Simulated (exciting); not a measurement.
# CoIr (P-6m2) in exciting: density of states with WC

Aim: the density of states of CoIr with WC.

Program: exciting sodium. These are calculated values, not measurements. Logs are shortened: lines on timing, memory, paths and dates and some standing lists are left out, and cuts for length are marked.

**1. The crystal as given**

Symmetry: P-6m2, No. 187, hexagonal system. The conventional cell has a = 2.675 Å, b = 2.675 Å, c = 4.103 Å, α = 90.00°, β = 90.00°, γ = 120.00°. Ir (site symmetry -6m2) has 6 Co at 2.57 Å and 6 Ir at 2.67 Å as nearest neighbours. Co (site symmetry -6m2) has 6 Ir at 2.57 Å and 6 Co at 2.67 Å as nearest neighbours.

The cell comes from a database or a generator and needn't be the stable form of this composition.

**2. Density of states, WC, collinear spin, ferromagnetic start**

input.xml reads:

```xml
<input>
  <title>CoIr</title>
  <structure speciespath="./" tshift="false">
    <crystal scale="5.0543367775">
      <basevect>0.000000000000 1.000000000007 0.000000000000</basevect>
      <basevect>-0.866025403805 -0.500000000022 0.000000000000</basevect>
      <basevect>0.000000000000 0.000000000000 1.533859228581</basevect>
    </crystal>
    <species speciesfile="Ir.xml" rmt="2.3">
      <atom coord="0.666666666700 0.333333333300 0.500000000000" bfcmt="0 0 -8"/>
    </species>
    <species speciesfile="Co.xml" rmt="2">
      <atom coord="0.000000000000 0.000000000000 0.000000000000" bfcmt="0 0 -8"/>
    </species>
  </structure>
  <groundstate do="fromscratch" ngridk="8 8 5" rgkmax="8" gmaxvr="14" lmaxapw="10" lmaxmat="10" lmaxvr="8" stype="Fermi Dirac" swidth="0.00036749" nempty="28" ValenceRelativity="iora*" epsengy="1e-05" epspot="1e-05" maxscl="90" outputlevel="high" lradstep="2">
    <libxc exchange="XC_GGA_X_WC" correlation="XC_GGA_C_PBE"/>
    <spin reducebf="0.5"/>
  </groundstate>
  <properties>
    <dos nwdos="400" winddos="-0.6 0.5" inttype="tetra" ngrdos="100" nsmdos="1" lmirep="true"/>
  </properties>
</input>
```

Potentials or basis: all-electron LAPW+lo, shipped species files, valence relativity iora*.

On the command line:

```console
> OMP_NUM_THREADS=1 exciting_smp
```

INFO.OUT:

```text
================================================================================
EXCITING SODIUM started
[... 10 lines left out ...]

 Lattice vectors (cartesian) :
      0.0000000000      5.0543367775      0.0000000000
     -4.3771840487     -2.5271683889      0.0000000000
      0.0000000000      0.0000000000      7.7526411105

 Reciprocal lattice vectors (cartesian) :
     -0.7177200270      1.2431275524      0.0000000000
     -1.4354400540      0.0000000000      0.0000000000
      0.0000000000     -0.0000000000      0.8104573935

 Unit cell volume                           :     171.5175892768
 Brillouin zone volume                      :       1.4462086045

 Species :    1 (Ir)
     parameters loaded from                 :    Ir.xml
     name                                   :    iridium
     nuclear charge                         :     -77.00000000
     electronic charge                      :      77.00000000
     atomic mass                            :  350390.15590000
     muffin-tin radius                      :       2.30000000
     # of radial points in muffin-tin       :     449

     atomic positions (lattice) :
       1 :   0.66666667  0.33333333  0.50000000

     magnetic fields (cartesian) :
       1 :   0.00000000  0.00000000 -8.00000000

 Species :    2 (Co)
     parameters loaded from                 :    Co.xml
     name                                   :    cobalt
     nuclear charge                         :     -27.00000000
     electronic charge                      :      27.00000000
     atomic mass                            :  107428.65170000
     muffin-tin radius                      :       2.00000000
     # of radial points in muffin-tin       :     349

     atomic positions (lattice) :
       1 :   0.00000000  0.00000000  0.00000000

     magnetic fields (cartesian) :
       1 :   0.00000000  0.00000000 -8.00000000

 Total number of atoms per unit cell        :       2

 Spin treatment                             :    spin-polarised
 Global magnetic field (cartesian) :        0.00000000   0.00000000   0.00000000
 collinear magnetisation in z-direction

 Number of Bravais lattice symmetries       :      24
 Number of crystal symmetries               :      12

 k-point grid                               :       8    8    5
 Total number of k-points                   :      45
 k-point set is reduced with crystal symmetries

 R^MT_min * |G+k|_max (rgkmax)              :       8.00000000
 Species with R^MT_min                      :       2 (Co)
 Maximum |G+k| for APW functions            :       4.00000000
 Maximum |G| for potential and density      :      14.00000000
 Polynomial order for pseudochg. density    :       9

 G-vector grid sizes                        :      24    24    36
 Total number of G-vectors                  :    7979

 Maximum angular momentum used for
     APW functions                          :      10
     computing H and O matrix elements      :      10
     potential and density                  :       8
     inner part of muffin-tin               :       2

 Total nuclear charge                       :    -104.00000000
 Total electronic charge                    :     104.00000000
 Total core charge                          :      60.00000000
 Total valence charge                       :      44.00000000

 Effective Wigner radius, r_s               :       0.73292956

 Number of empty states                     :      28
 Total number of valence states             :     102

 Maximum Hamiltonian size                   :     234
 Maximum number of plane-waves              :     196
 Total number of local-orbitals             :      38

 Exchange-correlation type                  :     100
     libxc; exchange: Wu & Cohen; correlation: Perdew, Burke & Ernzerhof (see libxc for references)

 Smearing scheme                            :    Fermi-Dirac
 Smearing width                             :       0.00036749

 Using multisecant Broyden potential mixing
[... 6 lines left out ...]
* Groundstate module started                                                   *
********************************************************************************
 Output level for this task is set to high

++++++++++++++++++++++++++++++++++++++++++++++++++++++++++++++++++++++++++++++++
[... 5 lines left out ...]
+ SCF iteration number :    1                                                  +
++++++++++++++++++++++++++++++++++++++++++++++++++++++++++++++++++++++++++++++++
 Total energy                               :    -18929.89303999
 _______________________________________________________________
 Fermi energy                               :         0.67572217
 Kinetic energy                             :     21975.96372631
 Coulomb energy                             :    -40502.94067003
 Exchange energy                            :      -396.90845031
 Correlation energy                         :        -6.00764596
 No external B-field energy in total energy
 Sum of eigenvalues                         :    -11653.19253241
 Effective potential energy                 :    -33629.15625872
 Coulomb potential energy                   :    -33100.87999921
 xc potential energy                        :      -528.27095970
 xc effective B-field energy                :        -0.00038014
 External B-field energy                    :         0.00000000
 Non-physical muffin-tin B-field energy     :        -0.00491967
 Hartree energy                             :      5827.80271398
 Electron-nuclear energy                    :    -44756.48542716
 Nuclear-nuclear energy                     :     -1574.25795684
 Madelung energy                            :    -23952.50067042
 Core-electron kinetic energy               :         0.00000000

 DOS at Fermi energy (states/Ha/cell)       :        34.98445629

 Electron charges :
     core                                   :        60.00000000
     core leakage                           :         0.01606517
     valence                                :        44.00000000
     interstitial                           :         6.34570348
     charge in muffin-tin spheres :
                  atom     1    Ir          :        69.80613660
                  atom     2    Co          :        27.84815992
     total charge in muffin-tins            :        97.65429652
     total charge                           :       104.00000000

 Moments :
     interstitial                           :         0.08917046
     moment in muffin-tin spheres :
                  atom     1    Ir          :         0.16549138
                  atom     2    Co          :         0.17120377
     total moment in muffin-tins            :         0.33669516
     total moment                           :         0.42586561
[... 1087 lines left out ...]
 Exchange energy                            :      -401.28455244
 Correlation energy                         :        -6.01824030
 No external B-field energy in total energy
 Sum of eigenvalues                         :    -11754.29341419
 Effective potential energy                 :    -33519.95244381
 Coulomb potential energy                   :    -32985.86007505
 xc potential energy                        :      -534.04626225
 xc effective B-field energy                :        -0.04610650
 External B-field energy                    :         0.00000000
 Non-physical muffin-tin B-field energy     :        -0.00000000
 Hartree energy                             :      6048.26969787
 Electron-nuclear energy                    :    -45082.39947080
 Nuclear-nuclear energy                     :     -1574.25795684
 Madelung energy                            :    -24115.45769224
 Core-electron kinetic energy               :         0.00000000

 DOS at Fermi energy (states/Ha/cell)       :        56.41273265

 Electron charges :
     core                                   :        60.00000000
     core leakage                           :         0.00659109
     valence                                :        44.00000000
     interstitial                           :         4.04954938
     charge in muffin-tin spheres :
                  atom     1    Ir          :        74.73141158
                  atom     2    Co          :        25.21903904
     total charge in muffin-tins            :        99.95045062
     total charge                           :       104.00000000

 Moments :
     interstitial                           :        -0.03267567
     moment in muffin-tin spheres :
                  atom     1    Ir          :         0.21931690
                  atom     2    Co          :         1.47210286
     total moment in muffin-tins            :         1.69141976
     total moment                           :         1.65874409

 RMS change in effective potential (target) :  0.426658E-07  ( 0.100000E-04)
 Absolute change in total energy   (target) :  0.404618E-05  ( 0.100000E-04)
 Charge distance                   (target) :  0.126580E-08  ( 0.100000E-04)

++++++++++++++++++++++++++++++++++++++++++++++++++++++++++++++++++++++++++++++++
| Convergency criteria checked for the last 2 iterations                       +
| Convergence targets achieved. Performing final SCF iteration                 +
++++++++++++++++++++++++++++++++++++++++++++++++++++++++++++++++++++++++++++++++
 Total energy                               :    -19250.03149605
 _______________________________________________________________
 Fermi energy                               :         0.46892525
 Kinetic energy                             :     21765.65902752
 Coulomb energy                             :    -40608.38773080
 Exchange energy                            :      -401.28455246
 Correlation energy                         :        -6.01824030
 No external B-field energy in total energy
 Sum of eigenvalues                         :    -11754.29341389
 Effective potential energy                 :    -33519.95244140
 Coulomb potential energy                   :    -32985.86007258
 xc potential energy                        :      -534.04626233
 xc effective B-field energy                :        -0.04610649
 External B-field energy                    :         0.00000000
 Non-physical muffin-tin B-field energy     :        -0.00000000
 Hartree energy                             :      6048.26970137
 Electron-nuclear energy                    :    -45082.39947533
 Nuclear-nuclear energy                     :     -1574.25795684
 Madelung energy                            :    -24115.45769451
 Core-electron kinetic energy               :         0.00000000

 DOS at Fermi energy (states/Ha/cell)       :        56.41236784

 Electron charges :
     core                                   :        60.00000000
     core leakage                           :         0.00659109
     valence                                :        44.00000000
     interstitial                           :         4.04954934
     charge in muffin-tin spheres :
                  atom     1    Ir          :        74.73141166
                  atom     2    Co          :        25.21903900
     total charge in muffin-tins            :        99.95045066
     total charge                           :       104.00000000

 Moments :
     interstitial                           :        -0.03267560
     moment in muffin-tin spheres :
                  atom     1    Ir          :         0.21931665
                  atom     2    Co          :         1.47210221
     total moment in muffin-tins            :         1.69141886
     total moment                           :         1.65874326

++++++++++++++++++++++++++++++++++++++++++++++++++++++++++++++++++++++++++++++++
[... 9 lines left out ...]
| EXCITING SODIUM stopped                                                      =
================================================================================
```

Run time: 4 min. Hardware: 1 thread of Arm Neoverse V2, shared host; peak memory 0.16 GiB.

What came out:

- Band gap on the k mesh: none (metal or under the smearing width)
- Net moment: 1.66 μB per cell
- Site moments: Ir +0.22; Co +1.47 μB
- All electrons inside the program's atomic spheres: Ir 74.73; Co 25.22 (radii Ir 2.3, Co 2.0 bohr)

Levels at points of the mesh, in eV from the Fermi level:
Spin up:
```csv
k point,band 21,band 22,band 23,band 24,band 25,band 26
"(0.00, 0.00, 0.00)",-2.24,-2.24,0.02,0.02,0.11,7.82
"(0.50, 0.00, 0.00)",-0.99,0.32,1.23,1.37,4.67,9.02
```
Spin down:
```csv
k point,band 18,band 19,band 20,band 21,band 22,band 23,band 24,band 25
"(0.00, 0.00, 0.00)",-1.41,-1.41,-1.39,-0.89,-0.89,0.17,0.69,0.69
"(0.50, 0.00, 0.00)",-2.59,-1.54,-1.01,0.62,1.19,1.54,2.27,4.86
```

States per cell in windows of 0.5 eV (zero at the Fermi level; states under -8 eV left out):
| from (eV) | up | down | Co2 d | Co2 d down | Ir1 d down | Ir1 d | Ir1 p down | Ir1 p |
| --- | --- | --- | --- | --- | --- | --- | --- | --- |
| -8.0 | 0.08 | 0.07 | 0.00 | 0.00 | 0.01 | 0.01 | 0.00 | 0.00 |
| -7.5 | 0.26 | 0.19 | 0.01 | 0.01 | 0.06 | 0.10 | 0.00 | 0.01 |
| -7.0 | 0.23 | 0.23 | 0.02 | 0.01 | 0.10 | 0.09 | 0.00 | 0.00 |
| -6.5 | 0.45 | 0.34 | 0.04 | 0.02 | 0.15 | 0.19 | 0.01 | 0.01 |
| -6.0 | 0.67 | 0.62 | 0.08 | 0.04 | 0.30 | 0.32 | 0.01 | 0.01 |
| -5.5 | 0.28 | 0.37 | 0.05 | 0.03 | 0.20 | 0.12 | 0.01 | 0.01 |
| -5.0 | 0.72 | 0.38 | 0.18 | 0.05 | 0.18 | 0.29 | 0.01 | 0.01 |
| -4.5 | 0.53 | 0.67 | 0.12 | 0.11 | 0.32 | 0.25 | 0.01 | 0.01 |
| -4.0 | 0.67 | 0.51 | 0.21 | 0.07 | 0.28 | 0.26 | 0.01 | 0.02 |
| -3.5 | 0.77 | 0.52 | 0.35 | 0.08 | 0.27 | 0.25 | 0.02 | 0.01 |
| -3.0 | 1.03 | 0.55 | 0.65 | 0.16 | 0.23 | 0.20 | 0.01 | 0.01 |
| -2.5 | 1.03 | 0.50 | 0.67 | 0.18 | 0.20 | 0.18 | 0.01 | 0.02 |
| -2.0 | 0.78 | 0.80 | 0.47 | 0.38 | 0.23 | 0.18 | 0.02 | 0.01 |
| -1.5 | 0.71 | 1.09 | 0.45 | 0.67 | 0.20 | 0.18 | 0.02 | 0.01 |
| -1.0 | 0.69 | 0.59 | 0.45 | 0.40 | 0.08 | 0.18 | 0.01 | 0.00 |
| -0.5 | 0.75 | 0.58 | 0.36 | 0.42 | 0.10 | 0.33 | 0.00 | 0.01 |
| 0.0 | 0.56 | 0.73 | 0.19 | 0.49 | 0.17 | 0.30 | 0.00 | 0.01 |
| 0.5 | 0.16 | 1.19 | 0.03 | 0.76 | 0.36 | 0.09 | 0.00 | 0.01 |
| 1.0 | 0.19 | 0.50 | 0.03 | 0.26 | 0.19 | 0.11 | 0.00 | 0.01 |
| 1.5 | 0.17 | 0.20 | 0.02 | 0.07 | 0.09 | 0.09 | 0.01 | 0.01 |
| 2.0 | 0.13 | 0.16 | 0.02 | 0.05 | 0.06 | 0.06 | 0.01 | 0.01 |
| 2.5 | 0.14 | 0.16 | 0.02 | 0.04 | 0.06 | 0.05 | 0.01 | 0.01 |
| 3.0 | 0.13 | 0.15 | 0.02 | 0.03 | 0.05 | 0.04 | 0.01 | 0.01 |
| 3.5 | 0.11 | 0.12 | 0.01 | 0.02 | 0.03 | 0.03 | 0.01 | 0.01 |
| 4.0 | 0.11 | 0.13 | 0.01 | 0.02 | 0.03 | 0.03 | 0.01 | 0.01 |
| 4.5 | 0.13 | 0.12 | 0.01 | 0.02 | 0.03 | 0.04 | 0.01 | 0.01 |
| 5.0 | 0.10 | 0.12 | 0.01 | 0.02 | 0.03 | 0.03 | 0.01 | 0.01 |
| 5.5 | 0.08 | 0.11 | 0.01 | 0.01 | 0.03 | 0.02 | 0.01 | 0.01 |
| 6.0 | 0.06 | 0.07 | 0.01 | 0.01 | 0.02 | 0.01 | 0.01 | 0.01 |
| 6.5 | 0.04 | 0.04 | 0.00 | 0.01 | 0.01 | 0.01 | 0.00 | 0.00 |
| 7.0 | 0.09 | 0.05 | 0.01 | 0.01 | 0.01 | 0.01 | 0.00 | 0.01 |
| 7.5 | 0.24 | 0.14 | 0.03 | 0.02 | 0.02 | 0.04 | 0.01 | 0.01 |
